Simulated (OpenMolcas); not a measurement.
**Hf³⁺ among point charges: CASSCF and CASPT2 levels and susceptibility**

Aim: the splitting of the states of Hf³⁺ in the field of 8 point charges, its lowest levels with spin-orbit coupling and its magnetic susceptibility.

The numbers are computed with OpenMolcas 26.06 (state-averaged CASSCF and CASPT2, spin-orbit coupling by RASSI with atomic mean-field integrals), except any that are marked as measured or tabulated.

**1. The atom as given**

- Species: Hf³⁺ (hafnium, Z = 72, 69 electrons)
- Basis: ANO-RCC-VDZP [7s6p4d2f1g], 68 functions
- Scalar Hamiltonian: DKH2, point nucleus
- Inactive shells: 1s 2s 2p 3s 3p 3d 4s 4p 4d 4f 5s 5p
- Active space: 1 electron in 5 orbitals (5d)
- Some configurations of this space: 5d
- Orbitals: optimised for each spin and parity, averaged over all roots

Outer shells as boxes (Hund's rule):

5d
```
5d [↑ ][  ][  ][  ][  ]
```

The ion sits among 8 point charges of -1.2 e arranged as a cube (Oh), 1.69 Å from the ion.

The work runs as a chain of OpenMolcas steps in one folder; each step below is one input file. Labels, J, g values, rates, χT and fits are worked out afterwards by a script from the matrices that RASSI stores. The input lists half of the charges; inversion (Group=XYZ) makes the rest.

**2. GATEWAY and SEWARD: basis and integrals**

Input file a.inp:

```
&GATEWAY
Coord
1

Hf 0.0 0.0 0.0
Basis=ANO-RCC-VDZP
Group=XYZ
NoMove
AngMom=0.0 0.0 0.0
AMFI
XField
4 Angstrom 0
0.975722 0.975722 0.975722 -1.200000
0.975722 0.975722 -0.975722 -1.200000
0.975722 -0.975722 0.975722 -1.200000
0.975722 -0.975722 -0.975722 -1.200000
&SEWARD
```

The run is started by

```sh
$ OMP_NUM_THREADS=1 MOLCAS_MEM=1689 MOLCAS_PROJECT=a pymolcas a.inp > a.log
```

What it wrote:

```text
Basis set label: HF.ANO-RCC...7S6P4D2F1G.

      Electronic valence basis set:
      ------------------
      Associated Effective Charge  72.000000 au
      Associated Actual Charge     72.000000 au
      Nuclear Model: Point charge

      Shell  nPrim  nBasis  Cartesian Spherical Contaminant
         s      24       7        X
         p      21       6        X
         d      15       4                 X
         f      11       2                 X
         g       4       1                 X
                  Relativistic Douglas-Kroll-Hess integrals:
                    - DKH order of Hamiltonian: 2
                    - DKH order of Properties : 0
                  Atomic mean-field integrals
```

**3. CASSCF: doublets of even parity, 5 roots**

Input file a.inp:

```
&RASSCF
FileOrb=start.orb
Symmetry=1
Spin=2
nActEl=1 0 0
Inactive=15 19
Ras2=5 0
CIRoot=5 5 1
SDav=5
CIMx=300
Iter=120 100
PrWF=0.3
OrbListing=Nothing
MaxOrb=0
>>> COPY $Project.JobIph JOB001
```

start.orb holds the contracted functions of the basis, ordered by shell, or the orbitals of the step before.

What it wrote:

```text
Wave function specifications:
      -----------------------------

      Number of closed shell electrons          68
      Number of electrons in active shells       1
      Max number of holes in RAS1 space          0
      Max nr of electrons in RAS3 space          0
      Number of inactive orbitals               34
      Number of active orbitals                  5
      Number of secondary orbitals              29
      Spin quantum number                      0.5
      State symmetry                             1
Orbital specifications:
      -----------------------

      Symmetry species                           1   2
                                                ag  au
      Frozen orbitals                            0   0
      Inactive orbitals                         15  19
      Active orbitals                            5   0
      RAS1 orbitals                              0   0
      RAS2 orbitals                              5   0
      RAS3 orbitals                              0   0
      Secondary orbitals                        16  13
      Deleted orbitals                           0   0
      Number of basis functions                 36  32
      Number of CSFs                             5
      Number of root(s) required                 5
      Iter CI   SX   CI       RASSCF       Energy    max ROT     max BLB   max BLB  Level Ln srch  Step   QN
          iter iter root      energy       change     param      element    value   shift minimum  type update
 Nr of preliminary CI iterations:   1
      Total energies have been shifted. Add               -15000.00 au
        1   1    6    0   -71.61744272    0.00E+00   5.62E-02   19  25 2 -1.06E-01*  1.31   0.00    SX    NO
        2   1    6    0   -71.63017706   -1.27E-02*  4.47E-02   13  29 2 -5.78E-02*  1.31   0.00    SX    NO
        3   1    6    0   -71.63459131   -4.41E-03*  2.78E-02   11  27 2  3.65E-02*  1.29   0.00    SX    NO
        4   1    6    0   -71.63646385   -1.87E-03*  2.08E-02   13  29 2 -2.30E-02*  1.29   0.00    SX    NO
        5   1    6    0   -71.63729777   -8.34E-04*  2.14E-02   11  27 2  1.55E-02*  1.29   1.02    QN   YES
        6   1    5    0   -71.63782954   -5.32E-04*  1.91E-02   13  29 2  7.93E-03*  1.29   1.95    LS   YES
        7   1    5    0   -71.63799455   -1.65E-04*  1.88E-03   13  29 2  1.72E-03*  1.28   1.06    QN   YES
        8   1    5    0   -71.63800324   -8.69E-06*  1.77E-03   17  20 2 -9.47E-04*  1.28   1.95    LS   YES
        9   1    5    0   -71.63800594   -2.70E-06*  8.05E-04   13  29 2 -1.17E-03*  1.28   1.01    QN   YES
       10   1    4    0   -71.63800777   -1.83E-06*  4.91E-04   13  29 2 -3.79E-04*  1.28   1.61    LS   YES
       11   1    5    0   -71.63800807   -3.06E-07* -2.71E-04   17  20 2  3.69E-04*  1.28   1.00    QN   YES
       12   1    4    0   -71.63800832   -2.42E-07* -2.39E-04   17  20 2  2.03E-04*  1.28   1.88    LS   YES
       13   1    4    0   -71.63800838   -6.83E-08*  5.25E-05   17  23 2  1.39E-04*  1.28   1.00    QN   YES
       14   1    4    0   -71.63800840   -1.60E-08*  4.62E-05   17  23 2  6.41E-05   1.28   1.88    QN   YES
       15   1    5    0   -71.63800841   -4.57E-09   5.24E-06   15  22 1  4.42E-06   1.28   1.01    QN   YES
      Convergence after 15 iterations
       16   1    5    0   -71.63800841   -5.46E-11   5.24E-06   15  22 1  1.88E-06   1.28   1.01    QN   YES
      Natural orbitals and occupation numbers for root  1
      sym 1:   0.000000  -0.000000   0.000000  -0.000000   1.000000
      Natural orbitals and occupation numbers for root  2
      sym 1:   0.000000  -0.000000   1.000000   0.000000  -0.000000
      Natural orbitals and occupation numbers for root  3
      sym 1:   1.000000   0.000000   0.000000   0.000000   0.000000
::    RASSCF root number  1 Total energy: -15071.74114330
::    RASSCF root number  2 Total energy: -15071.74114330
::    RASSCF root number  3 Total energy: -15071.56925181
::    RASSCF root number  4 Total energy: -15071.56925181
::    RASSCF root number  5 Total energy: -15071.56925181
```

**4. RASSI: spin-orbit coupling between the states**

Input file a.inp:

```
&RASSI
NrOfJobIphs=1 5
1 2 3 4 5
IphNames
JOB001
EJob
SpinOrbit
DIPRint=1.0
SOCoupling=1000.0
Subsets=2
Property=9
'ANGMOM' 1 'ANGMOM' 2 'ANGMOM' 3 'MLTPL  1' 1 'MLTPL  1' 2 'MLTPL  1' 3
'AMFI' 1 'AMFI' 2 'AMFI' 3
SOProperty=3
'ANGMOM' 1 'ANGMOM' 2 'ANGMOM' 3
```

What it wrote:

```text
SPIN-FREE ENERGIES:
  (Shifted by EMIN (a.u.) =     -15071.7411432959)

 SF State       Relative EMIN(au)   Rel lowest level(eV)    D:o, cm**(-1)      L_eff

     1             0.0000000000        0.0000000000              0.0000         2.0
     2             0.0000000000        0.0000000000              0.0000         2.0
     3             0.1718914843        4.6774055720          37725.8202         2.0
     4             0.1718914843        4.6774055720          37725.8202         2.0
     5             0.1718914843        4.6774055720          37725.8202         2.0
     Dipole printing threshold changed to   1.00000000E+00
Eigenvalues of complex Hamiltonian:
   -----------------------------------
  (Shifted by EMIN (a.u.) =     -15071.7411432959)

 SO State       Relative EMIN(au)   Rel lowest level(eV)    D:o, cm**(-1)     J-value

     1            -0.0001132998        0.0000000000              0.0000         1.6
     2            -0.0001132998        0.0000000000              0.0000         1.6
     3            -0.0001132998        0.0000000000              0.0000         1.5
     4            -0.0001132998        0.0000000000              0.0000         1.7
     5             0.1695094892        4.6156712261          37227.8991         1.7
     6             0.1695094892        4.6156712261          37227.8991         1.7
     7             0.1695094892        4.6156712261          37227.8991         1.3
     8             0.1695094892        4.6156712261          37227.8991         1.3
     9             0.1768820742        4.8162894857          38845.9945         2.0
    10             0.1768820742        4.8162894857          38845.9945         2.0
Weights of the five most important spin-orbit-free states for each spin-orbit state.

 SO State  Total energy (au)           Spin-free states, spin, and weights
 -------------------------------------------------------------------------------------------------------
    1        -0.000113       1 0.5  0.5864    2 0.5  0.4129    5 0.5  0.0003    4 0.5  0.0002    3 0.5  0.0002
    2        -0.000113       2 0.5  0.5753    1 0.5  0.4240    4 0.5  0.0003    5 0.5  0.0002    3 0.5  0.0002
    3        -0.000113       2 0.5  0.6444    1 0.5  0.3549    3 0.5  0.0003    5 0.5  0.0002    4 0.5  0.0001
    4        -0.000113       1 0.5  0.6334    2 0.5  0.3660    4 0.5  0.0003    3 0.5  0.0002    5 0.5  0.0002
    5         0.169509       5 0.5  0.6659    3 0.5  0.1673    4 0.5  0.1662    2 0.5  0.0005    1 0.5  0.0002
    6         0.169509       5 0.5  0.6659    3 0.5  0.1673    4 0.5  0.1662    2 0.5  0.0005    1 0.5  0.0002
    7         0.169509       4 0.5  0.5000    3 0.5  0.4990    1 0.5  0.0005    5 0.5  0.0003    2 0.5  0.0002
    8         0.169509       4 0.5  0.5000    3 0.5  0.4990    1 0.5  0.0005    5 0.5  0.0003    2 0.5  0.0002
    9         0.176882       5 0.5  0.3333    3 0.5  0.3333    4 0.5  0.3333    2 0.5  0.0000    1 0.5  0.0000
   10         0.176882       5 0.5  0.3333    3 0.5  0.3333    4 0.5  0.3333    2 0.5  0.0000    1 0.5  0.0000
 -------------------------------------------------------------------------------------------------------
```

These steps took 2 s in all on 1 thread of Arm Neoverse V2, shared host.

Spin-free states, with their symmetry labels:

```
state  degeneracy  E (cm-1)  free-ion L (%)
   2E           2         0         D (100)
  2T2           3     37726         D (100)
```

With spin-orbit coupling:

```tsv
E (cm-1)	Degeneracy	Label	2S+1	g
0.0	4	Γ8	2	
37228	4	Γ8	2	
38846	2	Γ7	2	2.00 2.00 2.00
```

Principal g values are given for doublets only; a zero marks a field direction without first-order Zeeman splitting.

Powder χT (cm³ K/mol): 0.35 at 2 K, 0.35 at 5 K, 0.35 at 10 K, 0.35 at 20 K, 0.35 at 50 K, 0.35 at 100 K, 0.35 at 150 K, 0.35 at 200 K, 0.35 at 250 K, 0.35 at 300 K.

A ligand-field fit to the states below 45000 cm-1 gives 10Dq = -37726 cm-1, the gap between the two states.

Orbitals of the lowest block (energies include the constant potential of the surroundings):

```csv
shell,space,energy (hartree),mean occupation,⟨r²⟩ (bohr²)
1s,inactive,-2407.7220,2.000,0.000463
2s,inactive,-415.4699,2.000,0.00755
2p,inactive,-365.8228,6.000,0.00621
3s,inactive,-95.3913,2.000,0.0495
3p,inactive,-80.1845,6.000,0.0500
3d,inactive,-61.5172,10.000,0.0419
4s,inactive,-18.8239,2.000,0.248
4p,inactive,-13.7161,6.000,0.281
4d,inactive,-6.8611,10.000,0.334
4f,inactive,0.7493,14.000,0.552
5s,inactive,-1.0285,2.000,1.49
5p,inactive,0.3291,6.000,2.00
5d,RAS2,,1.000,8.63
```

**5. CASPT2: IPEA 0.25, imaginary shift 0.1 (closed shells correlated: 4f 5s 5p)**

Input file a.inp:

```
>>> COPY JOB001 $Project.JobIph
&CASPT2
Multistate=5 1 2 3 4 5
NoMult
Frozen=14 9
IPEA=0.25
Imaginary=0.1
MaxIter=60
WThr=0.0 0.3 0.05
PrWF=0.5
NoMix
```

The run is started by

```sh
$ OMP_NUM_THREADS=1 MOLCAS_MEM=1689 MOLCAS_PROJECT=a pymolcas a.inp > a.log
```

What it wrote:

```text
Orbital specifications:
      -----------------------

      Symmetry species                           1   2
                                                ag  au
      Frozen orbitals                           14   9
      Inactive orbitals                          1  10
      Active orbitals                            5   0
      Secondary orbitals                        16  13
      Deleted orbitals                           0   0
      Number of basis functions                 36  32
Type of calculation                        SS-CASPT2
      Fock operator                              state-specific
      IPEA shift                                 0.25
      Real shift                                 0.00
      Imaginary shift                            0.10
      The input orbitals will be transformed to quasi-canonical
Reference energy:      -15071.7411432959
      E2 (Non-variational):      -0.9032547089
      Shift correction:          -0.0001635870
      E2 (Variational):          -0.9034182959
      Total energy:          -15072.6445615918
      Residual norm:              0.0000001019
      Reference weight:           0.90433
      Contributions to the CASPT2 correlation energy
      Active & Virtual Only:          0.0000000009
      One Inactive Excited:          -0.0221507604
      Two Inactive Excited:          -0.8811039493
Reference energy:      -15071.7411432958
      E2 (Non-variational):      -0.9032510670
      Shift correction:          -0.0001635652
      E2 (Variational):          -0.9034146322
      Total energy:          -15072.6445579280
      Residual norm:              0.0000000947
      Reference weight:           0.90433
      Contributions to the CASPT2 correlation energy
      Active & Virtual Only:          0.0000000004
      One Inactive Excited:          -0.0221470003
      Two Inactive Excited:          -0.8811040671
::    CASPT2 Root  1     Total energy: -15072.64456159
::    CASPT2 Root  2     Total energy: -15072.64455793
::    CASPT2 Root  3     Total energy: -15072.47671185
::    CASPT2 Root  4     Total energy: -15072.47662792
::    CASPT2 Root  5     Total energy: -15072.47680038
```

Time for this run: 0.82 s (1 thread of Arm Neoverse V2, shared host).

SS-CASPT2: lowest energy less the reference's lowest, -0.9034 hartree; reference weights 0.904.

States without spin-orbit coupling:

| state | degeneracy | E (cm-1) | free-ion L (%) |
| --- | --- | --- | --- |
| 2E | 2 | 0 | D (100) |
| 2T2 | 3 | 36838 | D (100) |

With spin-orbit coupling:

| E (cm-1) | Degeneracy | Label | 2S+1 | g |
| --- | --- | --- | --- | --- |
| 0 | 4 | Γ8 | 2 |  |
| 36340 | 4 | Γ8 | 2 |  |
| 37960 | 2 | Γ7 | 2 | 2.00 2.00 2.00 |

Powder χT (cm³ K/mol): 0.34 at 2 K, 0.34 at 5 K, 0.34 at 10 K, 0.35 at 20 K, 0.35 at 50 K, 0.35 at 100 K, 0.35 at 150 K, 0.35 at 200 K, 0.35 at 250 K, 0.35 at 300 K.

A ligand-field fit to the states below 45000 cm-1 gives 10Dq = -36838 cm-1, the gap between the two states.

**6. The methods side by side**

A. CASSCF
B. SS-CASPT2, IPEA 0.25, imaginary shift 0.1 (closed shells correlated: 4f 5s 5p)

```
method  ground state  first state of that spin (cm-1)  first gap with spin-orbit (cm-1)  χT at 300 K
     A            2E                        2T2 37730                           37227.9         0.35
     B            2E                        2T2 36840                           36341.3         0.35
```

**7. What came out**

| quantity | value |
| --- | --- |
| method | SS-CASPT2, IPEA 0.25, imaginary shift 0.1 (closed shells correlated: 4f 5s 5p) |
| spin-free ground state | 2E, 2-fold in its orbital part |
| first state of the same spin within the active space | 2T2 at 36800 cm⁻¹ |
| lowest level | 4-fold Γ8 |
| next level | 36341.3 cm⁻¹ |
| χT at 300 K | 0.35 cm³ K/mol |
| effective moment at 300 K | 1.68 μB |

Cost by method:

| method | time of its own steps | time with the reference |
| --- | --- | --- |
| A. CASSCF | 2 s | 2 s |
| B. SS-CASPT2, IPEA 0.25, imaginary shift 0.1, +4f 5s 5p | 0.82 s | 2.8 s |

Times are of one thread on a shared host.

**Reading.** The spin-free ground state (2E) comes to 100 % from free-ion D terms and keeps the highest spin of the shell. χT at 300 K is 0.35, against 0.38 cm³ K/mol for the spin alone; near agreement at one temperature doesn't show that the orbital moment is quenched. A ligand-field fit to the states below 45000 cm-1 gives 10Dq = -36838 cm-1, the gap between the two states. CASPT2 does not keep the components of a term degenerate, and the means are used. An orbital doublet at a regular site is open to a Jahn-Teller distortion, which this geometry leaves out. The field of point charges can differ much from that of real complexes. This is an electrostatic model: the charges have no orbitals.
